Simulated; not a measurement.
# CNO: a relaxation

Aim: relax the cell and atoms of CNO.

Method: DFT PBE+D3(BJ), scalar-relativistic, plane waves, PAW.

### 1 The structure to begin with

It takes space group Pnma (No. 62, orthorhombic). The conventional cell has a = 11.513 Å, b = 5.813 Å, c = 3.949 Å, α = 90.00°, β = 90.00°, γ = 90.00°. Around C (site symmetry m) lie 1 O at 1.19 Å and 1 N at 1.23 Å. N (site symmetry m) has 1 C at 1.23 Å as nearest neighbours. Around O (site symmetry m) lie 1 C at 1.19 Å.

As a file:

```cif
data_structure
_symmetry_space_group_name_H-M 'Pnma'
_symmetry_Int_Tables_number 62
_cell_length_a 11.5129
_cell_length_b 5.8134
_cell_length_c 3.9492
_cell_angle_alpha 90.000
_cell_angle_beta 90.000
_cell_angle_gamma 90.000
_cell_volume 264.32
loop_
_atom_site_label
_atom_site_type_symbol
_atom_site_symmetry_multiplicity
_atom_site_Wyckoff_symbol
_atom_site_fract_x
_atom_site_fract_y
_atom_site_fract_z
_atom_site_occupancy
C1 C 4 c 0.83147 0.75000 0.77744 1
N1 N 4 c 0.93178 0.75000 0.88610 1
O1 O 4 c 0.73466 0.75000 0.66942 1
```

The structure comes from the Materials Project (structure only).

### 2 A first look at the start

Input file input.yaml:

```yaml
crystal:
  lattice:
    - [11.512933, 0.0, 0.0]
    - [0.0, 5.813432, 0.0]
    - [0.0, 0.0, 3.949227]
  atoms:
    - { symbol: C, position: [0.831474, 0.75, 0.777444] }
    - { symbol: C, position: [0.331474, 0.75, 0.722556] }
    - { symbol: C, position: [0.168526, 0.25, 0.222556] }
    - { symbol: C, position: [0.668526, 0.25, 0.277444] }
    - { symbol: "N", position: [0.931783, 0.75, 0.886096], spin: 1.0 }
    - { symbol: "N", position: [0.431783, 0.75, 0.613904], spin: 1.0 }
    - { symbol: "N", position: [0.068217, 0.25, 0.113904], spin: 1.0 }
    - { symbol: "N", position: [0.568217, 0.25, 0.386096], spin: 1.0 }
    - { symbol: O, position: [0.734659, 0.75, 0.669421], spin: 1.0 }
    - { symbol: O, position: [0.234659, 0.75, 0.830579], spin: 1.0 }
    - { symbol: O, position: [0.265341, 0.25, 0.330579], spin: 1.0 }
    - { symbol: O, position: [0.765341, 0.25, 0.169421], spin: 1.0 }
basis:
  ecutwfc: 420
kpoints:
  mp_grid: { grid: [2, 4, 4] }
hamiltonian:
  xc: pbe
  dispersion: d3bj
scf:
  occupations: { method: gaussian, width: 0.1 }
  lower_state_search: "off"
output:
  forces: true
  stress: true
  eigenvalues: true
  populations: true
magnetization:
  spin_polarized: true
```

Launch:

```sh
> dft run input.yaml --threads 4 --pin off --max-ram 9216MiB --backend cpu --events-out ev --progress --plain --runs-dir out
```

Output (excerpt; [...] marks lines left out):

```text
[...]
SCF converged after 21 iterations
Magnetization: 4.0000 μB (32.0000 up, 28.0000 down)
Absolute magnetization: 4.3616 μB (∫|ρ↑−ρ↓|, with the PAW one-centre terms)
Spin contamination: 0.0238 ħ² per cell (⟨S²⟩ above its minimum at these occupations)
[...]
Free energy (F): -4796.146444 eV
[...]
E sigma→0 (E₀):  -4796.122027 eV
Entropy (-TS):   -0.048833 eV (-4.069 meV/atom)
Fermi energy:    -2.981391 eV
[...]
--- Forces (eV/Å), atoms counted from 1 ---
  atom   1  C     -0.25710254     0.00000000    -0.19489675
  atom   2  C     -0.25710254     0.00000000     0.19489675
  atom   3  C      0.25710254     0.00000000     0.19489675
  atom   4  C      0.25710254     0.00000000    -0.19489675
  atom   5  N     -0.01418841     0.00000000     0.05615142
  atom   6  N     -0.01418841     0.00000000    -0.05615142
  atom   7  N      0.01418841     0.00000000    -0.05615142
  atom   8  N      0.01418841     0.00000000     0.05615142
[...]
--- Stress (GPa, compression-positive) ---
       -1.550513       0.000000       0.000000
        0.000000      -0.653340       0.000000
        0.000000       0.000000      -0.652216
  P = ⅓ Tr σ = -0.9520 GPa (-9.520 kbar)
--- Band table (eV; the first three rows and the last of 36) ---
[...]
--- Löwdin populations: 12 sites ---
  site symbol       q [e]    m [muB]
     0      C      3.4413    -0.0346
     1      C      3.4413    -0.0346
     2      C      3.4413    -0.0346
     3      C      3.4413    -0.0346
     4      N      5.1510     0.6786
     5      N      5.1510     0.6786
     6      N      5.1510     0.6786
     7      N      5.1510     0.6786
     8      O      6.1830     0.3444
     9      O      6.1830     0.3444
    10      O      6.1830     0.3444
    11      O      6.1830     0.3444
  spilling = 0.014981 (of n_electrons = 60.000000)
```

It took 16 s on 4 threads of Arm Neoverse V1, shared host; peak memory 0.84 GiB.

By site:

| atom | moment in the atom's sphere (μB) | Löwdin electrons |
| --- | --- | --- |
| C1 | -0.01 | 3.44 |
| C2 | -0.01 | 3.44 |
| C3 | -0.01 | 3.44 |
| C4 | -0.01 | 3.44 |
| N5 | 0.26 | 5.15 |
| N6 | 0.26 | 5.15 |
| N7 | 0.26 | 5.15 |
| N8 | 0.26 | 5.15 |
| O9 | 0.17 | 6.18 |
| O10 | 0.17 | 6.18 |
| O11 | 0.17 | 6.18 |
| O12 | 0.17 | 6.18 |

The Löwdin counts miss 0.90 of the 60 electrons, which the atomic orbitals do not span, so they are no charges.

From the probe: pressure -1.0 GPa, largest force 0.38 eV/Å, gap on this mesh none (metal). The gap decides the next run's mesh: 4×6×10 points.

### 3 The relaxation

Input file input.yaml:

```yaml
crystal:
  lattice:
    - [11.512933, 0.0, 0.0]
    - [0.0, 5.813432, 0.0]
    - [0.0, 0.0, 3.949227]
  atoms:
    - { symbol: C, position: [0.831474, 0.75, 0.777444] }
    - { symbol: C, position: [0.331474, 0.75, 0.722556] }
    - { symbol: C, position: [0.168526, 0.25, 0.222556] }
    - { symbol: C, position: [0.668526, 0.25, 0.277444] }
    - { symbol: "N", position: [0.931783, 0.75, 0.886096], spin: 0.29 }
    - { symbol: "N", position: [0.431783, 0.75, 0.613904], spin: 0.29 }
    - { symbol: "N", position: [0.068217, 0.25, 0.113904], spin: 0.29 }
    - { symbol: "N", position: [0.568217, 0.25, 0.386096], spin: 0.29 }
    - { symbol: O, position: [0.734659, 0.75, 0.669421], spin: 0.18 }
    - { symbol: O, position: [0.234659, 0.75, 0.830579], spin: 0.18 }
    - { symbol: O, position: [0.265341, 0.25, 0.330579], spin: 0.18 }
    - { symbol: O, position: [0.765341, 0.25, 0.169421], spin: 0.18 }
basis:
  ecutwfc: 420
kpoints:
  mp_grid: { grid: [4, 6, 10] }
hamiltonian:
  xc: pbe
  dispersion: d3bj
scf:
  occupations: { method: gaussian, width: 0.1 }
output:
  forces: true
  stress: true
  eigenvalues: true
  populations: true
  write_density: true
  write_potential: true
  elf: true
  volumetric_format: npy
magnetization:
  spin_polarized: true
relax:
  adjacent_minimum: "off"
  f_tol: 0.005
  max_steps: 80
  cell: { stress_tol: 0.05 }
```

Launch:

```sh
> dft run input.yaml --threads 4 --pin off --max-ram 9216MiB --backend cpu --events-out ev --progress --plain --runs-dir out
```

Output:

```text
Warning: RAYON_NUM_THREADS=4 ignored (pool sized by the plan → 4); use --threads N
Engine: dft, aarch64-unknown-linux-gnu
Pseudopotentials: kind: paw
Pseudopotential: C, paw, valence charge 4, recommended cutoff 420 eV (normal), C.paw
Pseudopotential: N, paw, valence charge 5, recommended cutoff 420 eV (normal), N.paw
Pseudopotential: O, paw, valence charge 6, recommended cutoff 420 eV (normal), O.paw
Functional definition: PBE
  parameter kappa = 0.804
  parameter beta = 0.06672455060314922
  exchange = pbe_x(kappa = kappa, mu = beta*pi^2/3)
  correlation = pbe_c(beta = beta)
Crystal: 12 atoms, lattice volume = 264.320 Å³
Basis set: ecut = 420 eV, 5209 PW (Γ), exchange–correlation on 160×80×54 points (8 copies of the dense FFT grid, shifted against one another)
Bands: 43, of which v1, the nominal top of the filled ones, is band 30 counted from 1 (29 counted from 0)
Symmetry: 8 space group operations
Space group: Pnma (ITA 62), of the structure as read, at distance tolerance 6.4e-5 Å
Magnetic group: BNS 62.441 (UNI 539), of the structure as read, at distance tolerance 6.4e-5 Å
k-points: 72 of 240
Non-local potential: C, projectors of the file, l = 0: 2, l = 1: 2, l = 2: 1
Non-local potential: N, projectors of the file, l = 0: 2, l = 1: 2, l = 2: 1
Non-local potential: O, projectors of the file, l = 0: 2, l = 1: 2, l = 2: 1
PAW form: soft (Blöchl's): semilocal exchange-correlation on the pseudo side does not see the compensation charge
PAW one-centre angular grid: C, 110 points (default); XC on 64 Gauss nodes
PAW one-centre angular grid: N, 110 points (default); XC on 64 Gauss nodes
PAW one-centre angular grid: O, 110 points (default); XC on 64 Gauss nodes
Initial density: superposition of atomic densities (chi_scale 0.1, normalization cell, long waves kept (reshape's long-wave potential 0.20 eV rms))
Starting moments: Σ|m| = 1.88 μB on 8 of 12 sites
Initial wavefunctions: pseudopotential atomic-orbital guess
Functional: x = pbe(κ = 0.804, μ = 0.2195149727645171), c = pbe(β = 0.06672455060314922)
SCF iter   1: F=—  HF=-4801.598262 eV  |F-HF|=—  |Δ(HF+E_count)|=         —  Δρ=4.87e-2 (↑4.87e-2 ↓4.71e-2)  dr2=2.42e1  dr2_m=8.40e-1  M=3.997 μB ∫|m|=4.109 μB  β_m=1.00  ethr=3.10e-3  ⟨swp⟩=5.3  Hψ=25086  notcnv=0  defer=296
preconditioner: auto → none  [metal: Δε(μ)=0.000 eV  Ē_g=12.016 eV  σ=0.100 eV  W_gap=0.00  n_scr=42 (ndim 8)  ℏωp=16.5 eV  f_vac=0.224  D(μ)=28.48/eV (n_scr^D=376)  sad-step TF]
SCF iter   2: F=—  HF=-4798.105857 eV  |F-HF|=—  |Δ(HF+E_count)|=    3.49e0  Δρ=2.74e-2 (↑2.74e-2 ↓2.57e-2)  dr2=6.48e0  dr2_m=8.23e-2  M=4.000 μB ∫|m|=4.287 μB  β_m=0.30  ethr=3.10e-3  ⟨swp⟩=2.9  Hψ=13771  notcnv=0  defer=315
SCF iter   3: F=—  HF=-4796.400002 eV  |F-HF|=—  |Δ(HF+E_count)|=    1.71e0  Δρ=1.31e-2 (↑1.31e-2 ↓1.24e-2)  dr2=1.49e0  dr2_m=5.49e-2  M=4.000 μB ∫|m|=4.294 μB  β_m=0.30  ethr=3.10e-3  ⟨swp⟩=2.8  Hψ=14042  notcnv=0  defer=363
SCF iter   4: F=—  HF=-4796.048069 eV  |F-HF|=—  |Δ(HF+E_count)|=   3.52e-1  Δρ=8.33e-3 (↑5.15e-3 ↓8.33e-3)  dr2=1.63e-1  dr2_m=5.86e-2  M=4.000 μB ∫|m|=4.266 μB  β_m=0.30  ethr=2.48e-3  ⟨swp⟩=3.3  Hψ=12048  notcnv=0  defer=362
SCF iter   5: F=—  HF=-4796.045667 eV  |F-HF|=—  |Δ(HF+E_count)|=   2.40e-3  Δρ=5.35e-3 (↑3.34e-3 ↓5.35e-3)  dr2=1.92e-2  dr2_m=4.12e-2  M=4.000 μB ∫|m|=4.271 μB  β_m=0.30  ethr=2.71e-4  ⟨swp⟩=2.1  Hψ=10301  notcnv=0  defer=381
SCF iter   6: F=—  HF=-4796.065080 eV  |F-HF|=—  |Δ(HF+E_count)|=   1.94e-2  Δρ=3.71e-3 (↑3.08e-3 ↓3.71e-3)  dr2=3.24e-3  dr2_m=2.63e-2  M=4.000 μB ∫|m|=4.281 μB  β_m=0.30  ethr=3.20e-5  ⟨swp⟩=3.0  Hψ=10124  notcnv=0  defer=381
SCF iter   7: F=—  HF=-4796.077543 eV  |F-HF|=—  |Δ(HF+E_count)|=   1.25e-2  Δρ=2.81e-3 (↑2.81e-3 ↓2.15e-3)  dr2=1.36e-3  dr2_m=1.46e-2  M=4.000 μB ∫|m|=4.288 μB  β_m=0.30  ethr=5.39e-6  ⟨swp⟩=2.3  Hψ=10354  notcnv=0  defer=381
[... 34 lines left out ...]
[... 1 line left out ...]
SCF converged after 6 iterations
Magnetization: 0.4628 μB (30.2314 up, 29.7686 down)
Absolute magnetization: 0.4748 μB (∫|ρ↑−ρ↓|, with the PAW one-centre terms)
Spin contamination: 0.0005 ħ² per cell (⟨S²⟩ above its minimum at these occupations)
Per-site moments (μB) at R_I (Å): [(0.0016010158607958006, 0.4804259869111425), (0.0016010158607958243, 0.48042598691114213), (0.0016010158607958418, 0.48042598691114197), (0.0016010158607958598, 0.4804259869111432), (0.04515647801333356, 0.5174749460919245), (0.045156478013333466, 0.5174749460919242), (0.045156478013333695, 0.5174749460919251), (0.04515647801333353, 0.5174749460919241), (0.007514233881769589, 0.4804259869111425), (0.007514233881769614, 0.48042598691114213), (0.007514233881769582, 0.48042598691114197), (0.00751423388176961, 0.4804259869111432)]
Free energy (F): -4799.285547 eV
Harris-Foulkes:  -4799.285547 eV  (|F-HF|=1.42e-10)
Internal energy: -4799.267557 eV  (E = F + TS)
E sigma→0 (E₀):  -4799.276552 eV
Entropy (-TS):   -0.017991 eV (-1.499 meV/atom)
Fermi energy:    0.260635 eV
--- Per-component energies (eV) ---
  E_band       = -502.406017
  E_kinetic    = 1546.567610
  E_local      = -4150.226794  (includes V_loc(G=0)·N_el)
  E_nonlocal   = 494.637487
  E_hartree    = 1372.200880
  E_xc         = -708.855262
  E_vxc        = -893.829974  (∫ρ·V_xc dr)
  E_paw        = -1536.277111  (= ΣΔE_a)
  E_vpaw       = -243.966289  (= ΣTr[D̂ρ^β])
  E_aug_tail   = 0.010084  (compensation charges beyond the density's cutoff)
  E_ewald      = -1816.355255
  E_disp       = -0.969197  (pairwise vdW)
  E_smearing   = -0.017991  (= −TS)
  E_closure    = 0.000000  (closes the sum)
  Σ components = -4799.285547   (vs F -4799.285547, Δ=0.00e0)
--- Forces (eV/Å), atoms counted from 1 ---
  atom   1  C      0.00370650     0.00000000     0.00166919
  atom   2  C      0.00370650     0.00000000    -0.00166919
  atom   3  C     -0.00370650     0.00000000    -0.00166919
  atom   4  C     -0.00370650     0.00000000     0.00166919
  atom   5  N     -0.00044285     0.00000000     0.00068696
  atom   6  N     -0.00044285     0.00000000    -0.00068696
  atom   7  N      0.00044285     0.00000000    -0.00068696
  atom   8  N      0.00044285     0.00000000     0.00068696
  atom   9  O     -0.00318693     0.00000000    -0.00142912
  atom  10  O     -0.00318693     0.00000000     0.00142912
  atom  11  O      0.00318693     0.00000000     0.00142912
  atom  12  O      0.00318693     0.00000000    -0.00142912
  max |Σ_I F_I| component: 4.34e-19 eV/Å
--- Stress (GPa, compression-positive) ---
       -0.000064       0.000000       0.000000
        0.000000       0.014360       0.000000
        0.000000       0.000000      -0.029223
  P = ⅓ Tr σ = -0.0050 GPa (-0.050 kbar)
--- Band table (eV; the first three rows and the last of 144) ---
[... 4 lines left out ...]
--- Relaxed structure (29 steps of the walk, 27 accepted, 4 SCFs on fresh bases) ---
  F+E_penalty+E_count = -4799.28554750 eV   max|allowed force component| = 3.706e-3 eV/Å   (the final SCF, on the basis selected at the relaxed cell)
  cell:  # Å, volume = 175.6312 Å³
    - [11.413911103105178, 0.0, 0.0]
    - [0.0, 4.0807671415773, 0.0]
    - [0.0, 0.0, 3.770729114193515]
  atoms:
    - { symbol: C, position: [0.8979367825268723, 0.7499999999999999, 0.875965225198846] }
    - { symbol: C, position: [0.3979367825268721, 0.7499999999999999, 0.6240347748011537] }
    - { symbol: C, position: [0.10206321747312788, 0.24999999999999997, 0.12403477480115391] }
    - { symbol: C, position: [0.6020632174731276, 0.24999999999999997, 0.37596522519884606] }
    - { symbol: N, position: [0.9922069480101356, 0.7499999999999999, 1.0470093261092575] }
    - { symbol: N, position: [0.49220694801013554, 0.7499999999999999, 0.45299067389074243] }
    - { symbol: N, position: [0.0077930519898643195, 0.24999999999999997, -0.04700932610925755] }
    - { symbol: N, position: [0.5077930519898642, 0.24999999999999997, 0.5470093261092576] }
    - { symbol: O, position: [0.8093646715809216, 0.7499999999999999, 0.7226008684491628] }
    - { symbol: O, position: [0.3093646715809216, 0.7499999999999999, 0.7773991315508372] }
    - { symbol: O, position: [0.19063532841907835, 0.24999999999999997, 0.2773991315508372] }
    - { symbol: O, position: [0.6906353284190784, 0.24999999999999997, 0.2226008684491628] }
--- Löwdin populations: 12 sites ---
  site symbol       q [e]    m [muB]
     0      C      3.3673    -0.0001
     1      C      3.3673    -0.0001
     2      C      3.3673    -0.0001
     3      C      3.3673    -0.0001
     4      N      5.2360     0.0968
     5      N      5.2360     0.0968
     6      N      5.2360     0.0968
     7      N      5.2360     0.0968
     8      O      6.1892     0.0171
     9      O      6.1892     0.0171
    10      O      6.1892     0.0171
    11      O      6.1892     0.0171
  spilling = 0.013831 (of n_electrons = 60.000000)
```

Run time: 23 min. Hardware: 4 threads of Arm Neoverse V1, shared host; peak memory 1.4 GiB.

Step by step:

```csv
step,E - E(step 1) (eV/cell),largest force component (eV/Å),pressure (GPa),volume (Å³)
1,0.0000,0.3532,-0.95,264.32
2,-0.2154,0.2340,-0.90,247.36
3,-0.5356,0.2604,-0.82,231.95
4,-0.9052,0.3013,-0.90,217.54
5,-1.5022,0.8297,-1.90,202.02
6,-2.0624,1.6204,-6.23,188.64
7,-2.8231,0.6566,-3.20,174.76
8,-3.0407,0.4167,-1.67,174.74
9,-3.1016,0.5962,2.84,170.24
10,-2.8352,2.0466,3.96,173.49
11,-3.1274,0.5679,-0.96,174.39
12,-3.1584,0.3181,-0.37,175.90
13,-3.1346,0.5465,0.67,182.09
14,-3.1660,0.1834,0.53,179.98
15,-3.1803,0.0840,0.23,182.49
16,-3.1765,0.0645,0.11,184.17
17,-3.1738,0.0446,-0.02,185.18
18,-3.1723,0.0355,0.03,185.71
19,-3.1718,0.0109,0.00,185.88
20,-3.1721,0.0220,-0.01,185.81
21,-3.1721,0.0072,-0.01,185.84
22,-3.1723,0.0010,0.00,185.78
23,-3.1256,0.0051,-0.41,185.78
24,-3.1577,0.0935,0.22,179.05
25,-3.1553,0.0120,0.00,179.82
26,-3.1553,0.0034,0.00,179.80
27,-3.1362,0.0043,-0.15,179.80
28,-3.1482,0.0155,0.01,177.14
29,-3.1494,0.0039,0.01,176.76
30,-3.1387,0.0045,-0.03,176.76
31,-3.1431,0.0107,0.02,175.71
32,-3.1434,0.0038,0.01,175.63
33,-3.1389,0.0037,0.00,175.63
```

Step 1 is the start. Steps 23, 27, 30, 33 each repeat the geometry before them on a plane-wave basis chosen anew, so the energy can jump there without any move. Steps 10, 13 were tried and not accepted. The walk judges its steps with a correction for the finite basis (Pulay term) that this column leaves out, so accepted steps can climb here and lower ones be refused.

|  | before | after | change |
| --- | --- | --- | --- |
| a (Å) | 11.513 | 11.414 | -0.9 % |
| b (Å) | 5.813 | 4.081 | -29.8 % |
| c (Å) | 3.949 | 3.771 | -4.5 % |
| volume (Å³/atom) | 22.03 | 14.64 | -33.6 % |
| shortest distance (Å) | 1.193 | 1.165 | -2.4 % |
| space group (0.01 Å) | Pnma | Pnma | same |

Forces and stress were held to the start's 8 operations: a distortion of lower symmetry was not tested.

By site:

| atom | moment in the atom's sphere (μB) | Löwdin electrons |
| --- | --- | --- |
| C1 | 0.00 | 3.37 |
| C2 | 0.00 | 3.37 |
| C3 | 0.00 | 3.37 |
| C4 | 0.00 | 3.37 |
| N5 | 0.05 | 5.24 |
| N6 | 0.05 | 5.24 |
| N7 | 0.05 | 5.24 |
| N8 | 0.05 | 5.24 |
| O9 | 0.01 | 6.19 |
| O10 | 0.01 | 6.19 |
| O11 | 0.01 | 6.19 |
| O12 | 0.01 | 6.19 |

The Löwdin counts miss 0.83 of the 60 electrons, which the atomic orbitals do not span, so they are no charges.

Density in a lattice plane of the grid's cell (edges 11.41 and 3.77 Å, at 0.250 of the third edge), which holds C and N and O.

Values in e/Å³, 6 rows by 12 columns:
```
2.74 0.47 0.05 0.01 0.01 0.03 0.21 0.07 0.03 0.01 0.01 0.16
0.21 0.07 0.03 0.01 0.01 0.16 2.67 0.48 0.06 0.01 0.01 0.03
0.02 0.05 0.47 0.16 0.01 0.22 3.58 1.95 0.50 0.08 0.01 0.01
0.08 0.45 4.93 1.10 0.01 0.07 0.78 1.72 3.71 0.72 0.01 0.01
0.76 1.72 3.67 0.71 0.01 0.01 0.08 0.44 4.97 1.10 0.01 0.07
3.67 1.98 0.47 0.08 0.01 0.01 0.02 0.05 0.42 0.15 0.01 0.23
```
Columns run along the first of these edges and rows up along the second, over one cell in 12 and 6 even steps from the bottom left corner. Atoms in the plane (fractional): C at (0.10, 0.12), C at (0.60, 0.38), N at (0.01, 0.95), N at (0.51, 0.55), O at (0.19, 0.28), O at (0.69, 0.22).

ELF in the same plane.

Ten even steps from '0' (0.00) to '9' (0.91):
```
998410000017972000000079
872000000079998410000017
000389600189378665300000
355768950058893588950001
893588950001255778950058
379665300000000489600189
```
Columns run along the first of these edges and rows up along the second, over one cell in 24 and 6 even steps from the bottom left corner. Atoms in the plane (fractional): C at (0.10, 0.12), C at (0.60, 0.38), N at (0.01, 0.95), N at (0.51, 0.55), O at (0.19, 0.28), O at (0.69, 0.22).

Both are smooth fields of the valence electrons: close to the nuclei they are not physical.

Spin density (up less down) in a lattice plane of the grid's cell (edges 11.41 and 3.77 Å, at 0.250 of the third edge), which holds C and N and O.

Ten even steps from '0' (0.00 e/Å³) to '9' (0.12 e/Å³):
```
000000000000000000000000
000000000000000000000000
000000000003900000000000
000000000000100000000000
100000000000000000000000
900000000000000000000003
```
Columns run along the first of these edges and rows up along the second, over one cell in 24 and 6 even steps from the bottom left corner. Atoms in the plane (fractional): C at (0.10, 0.12), C at (0.60, 0.38), N at (0.01, 0.95), N at (0.51, 0.55), O at (0.19, 0.28), O at (0.69, 0.22).

Outside the cores ELF peaks at 0.93 beside N, off the lines to its neighbours, 0.7 Å from N; 0.89 beside O, off the lines to its neighbours, 0.7 Å from O; 0.88 beside C, off the lines to its neighbours, 0.6 Å from C.

[end of part 1 of 2]
